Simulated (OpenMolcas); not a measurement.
**Ag⁴⁺ among point charges: CASSCF and CASPT2 levels and susceptibility**

Aim: the splitting of the states of Ag⁴⁺ in the field of 6 point charges, its lowest levels with spin-orbit coupling and its magnetic susceptibility.

The numbers are computed with OpenMolcas 26.06 (state-averaged CASSCF and CASPT2, spin-orbit coupling by RASSI with atomic mean-field integrals), except any that are marked as measured or tabulated.

## Step 1: What is computed

- Species: Ag⁴⁺ (silver, Z = 47, 43 electrons)
- Basis: ANO-RCC-VDZP [6s5p3d1f], 43 functions
- Scalar Hamiltonian: DKH2, point nucleus
- Inactive shells: 1s 2s 2p 3s 3p 3d 4s 4p
- Active space: 7 electrons in 5 orbitals (4d)
- Some configurations of this space: 4d⁷
- Orbitals: optimised for each spin and parity, averaged over all roots

Outer shells as boxes (Hund's rule):

4d7
```
4d [↑↓][↑↓][↑ ][↑ ][↑ ]
```

The ion sits among 6 point charges of -1.5 e arranged as an octahedron (Oh), 1.79 Å from the ion.

The work runs as a chain of OpenMolcas steps in one folder; each step below is one input file. Labels, J, g values, rates, χT and fits are worked out afterwards by a script from the matrices that RASSI stores. The input lists half of the charges; inversion (Group=XYZ) makes the rest.

## Step 2: Basis and integrals

a.inp reads:

```
&GATEWAY
Coord
1

Ag 0.0 0.0 0.0
Basis=ANO-RCC-VDZP
Group=XYZ
NoMove
AngMom=0.0 0.0 0.0
AMFI
XField
3 Angstrom 0
1.790000 0.000000 0.000000 -1.500000
0.000000 1.790000 0.000000 -1.500000
0.000000 0.000000 1.790000 -1.500000
&SEWARD
```

Launch:

```console
$ OMP_NUM_THREADS=1 MOLCAS_MEM=1689 MOLCAS_PROJECT=a pymolcas a.inp > a.log
```

What it wrote:

```text
Basis set label: AG.ANO-RCC...6S5P3D1F.

      Electronic valence basis set:
      ------------------
      Associated Effective Charge  47.000000 au
      Associated Actual Charge     47.000000 au
      Nuclear Model: Point charge

      Shell  nPrim  nBasis  Cartesian Spherical Contaminant
         s      21       6        X
         p      18       5        X
         d      13       3                 X
         f       6       1                 X
                  Relativistic Douglas-Kroll-Hess integrals:
                    - DKH order of Hamiltonian: 2
                    - DKH order of Properties : 0
                  Atomic mean-field integrals
```

## Step 3: CASSCF: quartets of even parity, 10 roots

a.inp reads:

```
&RASSCF
FileOrb=start.orb
Symmetry=1
Spin=4
nActEl=7 0 0
Inactive=9 9
Ras2=5 0
CIRoot=10 10 1
SDav=10
CIMx=300
Iter=120 100
PrWF=0.3
OrbListing=Nothing
MaxOrb=0
>>> COPY $Project.JobIph JOB001
```

Launch:

```console
$ OMP_NUM_THREADS=1 MOLCAS_MEM=1689 MOLCAS_PROJECT=a pymolcas a.inp > a.log
```

start.orb holds the contracted functions of the basis, ordered by shell, or the orbitals of the step before.

What it wrote:

```text
Wave function specifications:
      -----------------------------

      Number of closed shell electrons          36
      Number of electrons in active shells       7
      Max number of holes in RAS1 space          0
      Max nr of electrons in RAS3 space          0
      Number of inactive orbitals               18
      Number of active orbitals                  5
      Number of secondary orbitals              20
      Spin quantum number                      1.5
      State symmetry                             1
Orbital specifications:
      -----------------------

      Symmetry species                           1   2
                                                ag  au
      Frozen orbitals                            0   0
      Inactive orbitals                          9   9
      Active orbitals                            5   0
      RAS1 orbitals                              0   0
      RAS2 orbitals                              5   0
      RAS3 orbitals                              0   0
      Secondary orbitals                         7  13
      Deleted orbitals                           0   0
      Number of basis functions                 21  22
      Number of CSFs                            10
      Number of root(s) required                10
      Iter CI   SX   CI       RASSCF       Energy    max ROT     max BLB   max BLB  Level Ln srch  Step   QN
          iter iter root      energy       change     param      element    value   shift minimum  type update
 Nr of preliminary CI iterations:   1
      Total energies have been shifted. Add                -5000.00 au
        1   1    6    0  -317.97058247    0.00E+00   1.73E-01*  12  19 1  6.76E-01*  0.00   0.00    SX    NO
        2   1    6    0  -318.46684720   -4.96E-01*  3.25E-02    9  15 2  2.10E-01*  0.00   0.00    SX    NO
        3   1    5    0  -318.48637040   -1.95E-02*  1.72E-02   12  19 1  5.25E-02*  0.00   0.00    SX    NO
        4   1    5    0  -318.48947185   -3.10E-03*  7.66E-03    9  15 2  2.73E-02*  0.00   0.00    SX    NO
        5   1    5    0  -318.49009205   -6.20E-04*  2.40E-03    9  15 2 -1.17E-02*  0.00   0.69    QN   YES
        6   1    4    0  -318.49025787   -1.66E-04*  4.61E-05   14  21 1  1.78E-04*  0.00   1.01    QN   YES
        7   1    3    0  -318.49025791   -3.39E-08*  2.74E-06    7  13 2  1.12E-05   0.00   1.02    QN   YES
        8   1    2    0  -318.49025791   -1.26E-10   2.35E-07    8  14 2  1.48E-06   0.00   1.12    QN   YES
      Convergence after  8 iterations
        9   1    2    0  -318.49025791    4.55E-12   2.35E-07   10  17 1 -3.42E-08   0.00   1.12    QN   YES
      Natural orbitals and occupation numbers for root  1
      sym 1:   1.096414   1.903586   1.000000   1.903586   1.096414
      Natural orbitals and occupation numbers for root  2
      sym 1:   1.948132   1.051868   1.051868   1.948132   1.000000
      Natural orbitals and occupation numbers for root  3
      sym 1:   1.945962   1.945962   1.000000   1.054038   1.054038
::    RASSCF root number  1 Total energy:  -5318.53407913
::    RASSCF root number  2 Total energy:  -5318.53407913
::    RASSCF root number  3 Total energy:  -5318.53407913
::    RASSCF root number  4 Total energy:  -5318.50553802
::    RASSCF root number  5 Total energy:  -5318.50553802
::    RASSCF root number  6 Total energy:  -5318.50553802
::    RASSCF root number  7 Total energy:  -5318.47200301
::    RASSCF root number  8 Total energy:  -5318.43724154
::    RASSCF root number  9 Total energy:  -5318.43724154
::    RASSCF root number 10 Total energy:  -5318.43724154
```

## Step 4: CASSCF: doublets of even parity, 40 roots

a.inp reads:

```
&RASSCF
FileOrb=start.orb
Symmetry=1
Spin=2
nActEl=7 0 0
Inactive=9 9
Ras2=5 0
CIRoot=40 40 1
SDav=40
CIMx=300
Iter=120 100
PrWF=0.3
OrbListing=Nothing
MaxOrb=0
>>> COPY $Project.JobIph JOB002
```

Launch:

```console
$ OMP_NUM_THREADS=1 MOLCAS_MEM=1689 MOLCAS_PROJECT=a pymolcas a.inp > a.log
```

What it wrote:

```text
Wave function specifications:
      -----------------------------

      Number of closed shell electrons          36
      Number of electrons in active shells       7
      Max number of holes in RAS1 space          0
      Max nr of electrons in RAS3 space          0
      Number of inactive orbitals               18
      Number of active orbitals                  5
      Number of secondary orbitals              20
      Spin quantum number                      0.5
      State symmetry                             1
Orbital specifications:
      -----------------------

      Symmetry species                           1   2
                                                ag  au
      Frozen orbitals                            0   0
      Inactive orbitals                          9   9
      Active orbitals                            5   0
      RAS1 orbitals                              0   0
      RAS2 orbitals                              5   0
      RAS3 orbitals                              0   0
      Secondary orbitals                         7  13
      Deleted orbitals                           0   0
      Number of basis functions                 21  22
      Number of CSFs                            40
      Number of root(s) required                40
      Iter CI   SX   CI       RASSCF       Energy    max ROT     max BLB   max BLB  Level Ln srch  Step   QN
          iter iter root      energy       change     param      element    value   shift minimum  type update
 Nr of preliminary CI iterations:   1
      Total energies have been shifted. Add                -5000.00 au
        1   1    4    0  -318.37891006    0.00E+00  -3.76E-03   10  17 1 -1.05E-02*  0.00   0.00    SX    NO
        2   1    5    0  -318.37907326   -1.63E-04*  1.16E-03    9  13 2 -5.73E-03*  0.00   0.00    SX    NO
        3   1    5    0  -318.37909307   -1.98E-05*  6.10E-04    9  13 2  1.91E-03*  0.00   0.00    SX    NO
        4   1    4    0  -318.37909705   -3.98E-06*  2.71E-04    9  13 2 -9.79E-04*  0.00   0.00    SX    NO
        5   1    4    0  -318.37909790   -8.44E-07*  8.65E-05    9  13 2  4.39E-04*  0.00   0.68    QN   YES
        6   1    2    0  -318.37909813   -2.28E-07*  1.81E-07    9  13 2 -1.06E-06   0.00   1.00    QN   YES
        7   1    2    0  -318.37909813   -1.82E-12   3.37E-08    9  13 2 -1.26E-07   0.00   1.08    QN   YES
      Convergence after  7 iterations
        8   1    2    0  -318.37909813   -5.46E-12   3.37E-08    7  19 2  3.43E-09   0.00   1.08    QN   YES
      Natural orbitals and occupation numbers for root  1
      sym 1:   1.016226   0.170540   1.931891   1.922207   1.959137
      Natural orbitals and occupation numbers for root  2
      sym 1:   0.170540   1.016226   1.943598   1.953283   1.916353
      Natural orbitals and occupation numbers for root  3
      sym 1:   1.081883   1.019007   1.899674   1.926134   1.073302
::    RASSCF root number  1 Total energy:  -5318.47160322
::    RASSCF root number  2 Total energy:  -5318.47160322
::    RASSCF root number  3 Total energy:  -5318.44870722
::    RASSCF root number  4 Total energy:  -5318.44870722
::    RASSCF root number  5 Total energy:  -5318.44870722
::    RASSCF root number  6 Total energy:  -5318.44682592
::    RASSCF root number  7 Total energy:  -5318.44682592
::    RASSCF root number  8 Total energy:  -5318.44682592
::    RASSCF root number  9 Total energy:  -5318.42811554
::    RASSCF root number 10 Total energy:  -5318.42440330
::    RASSCF root number 11 Total energy:  -5318.42440330
::    RASSCF root number 12 Total energy:  -5318.42440330
::    RASSCF root number 13 Total energy:  -5318.41116307
::    RASSCF root number 14 Total energy:  -5318.41116307
::    RASSCF root number 15 Total energy:  -5318.41116307
::    RASSCF root number 16 Total energy:  -5318.40896230
::    RASSCF root number 17 Total energy:  -5318.40896230
::    RASSCF root number 18 Total energy:  -5318.40896230
::    RASSCF root number 19 Total energy:  -5318.40000882
::    RASSCF root number 20 Total energy:  -5318.40000882
::    RASSCF root number 21 Total energy:  -5318.38644209
::    RASSCF root number 22 Total energy:  -5318.38644209
::    RASSCF root number 23 Total energy:  -5318.38644209
::    RASSCF root number 24 Total energy:  -5318.38366323
::    RASSCF root number 25 Total energy:  -5318.38366323
::    RASSCF root number 26 Total energy:  -5318.38366323
::    RASSCF root number 27 Total energy:  -5318.38264346
::    RASSCF root number 28 Total energy:  -5318.38264346
::    RASSCF root number 29 Total energy:  -5318.33863935
::    RASSCF root number 30 Total energy:  -5318.33863935
```

(Part 1 of 2 ends here.)

Time and hardware: of two timed runs behind this, the shorter took 2.9 s of wall time and the longer 9.7 s, on one thread of Arm Neoverse V2. The hosts were shared with other jobs.
